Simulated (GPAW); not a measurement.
Ir3Rh:

```xyz
4
Lattice="3.8403 0.0000 0.0000 0.0000 3.8403 0.0000 0.0000 0.0000 3.8403" Properties=species:S:1:pos:R:3 pbc="T T T"
Ir    1.9202    1.9202    0.0000
Ir    0.0000    1.9202    1.9202
Ir    1.9202    0.0000    1.9202
Rh    0.0000    0.0000    0.0000
```

The cell comes from a database or a generator and needn't be the stable form of this composition.

```yaml
Program: GPAW 26.7.0
Task: relaxation of cell and atoms
Functional: PBEsol
Dispersion: D4
Potentials_or_basis: PAW data sets generated in the run's folder for this functional
Cutoff: 600 eV
Basis: pw
k_mesh: 7 × 7 × 7
Occupations: fermi-dirac, width 0.05 eV
Spin: no spin polarisation
```

At the start: pressure -11.7 GPa; volume 14.16 Å³/atom.

**Question.** How do energy, volume and symmetry change on relaxing?

**Answer.** Over 4 steps the energy falls by 17.4 meV/atom and the volume is 13.69 Å³/atom (-3.3 %); space group Pm-3m (No. 221, to 0.05 Å).

The path:
| step | energy change (eV) | largest force (eV/Å) | pressure (GPa) | volume (Å³) |
| --- | --- | --- | --- | --- |
| 1 | 0.0000 | 0.0000 | -11.72 | 56.64 |
| 2 | -0.0383 | 0.0000 | -8.05 | 56.01 |
| 3 | -0.0694 | 0.0000 | 0.45 | 54.71 |
| 4 | -0.0696 | 0.0000 | -0.01 | 54.78 |

Final structure:
```cif
data_structure
_symmetry_space_group_name_H-M 'P 1'
_symmetry_Int_Tables_number 1
_cell_length_a 3.7978
_cell_length_b 3.7978
_cell_length_c 3.7978
_cell_angle_alpha 90.000
_cell_angle_beta 90.000
_cell_angle_gamma 90.000
_cell_volume 54.78
loop_
_atom_site_label
_atom_site_type_symbol
_atom_site_fract_x
_atom_site_fract_y
_atom_site_fract_z
_atom_site_occupancy
Ir1 Ir 0.50000 0.50000 0.00000 1
Ir2 Ir 0.00000 0.50000 0.50000 1
Ir3 Ir 0.50000 0.00000 0.50000 1
Rh1 Rh 0.00000 0.00000 0.00000 1
```

Caveat: the real-space grid changes only in steps as the cell moves; pairwise dispersion overbinds metals, which lowers pressure and volume.

Timing: the PBEsol+D4 cell relaxation behind this (4 atoms in its input) took 2.4 min (wall time) on one thread of Arm Neoverse V2. The host was shared, so the time is rough.
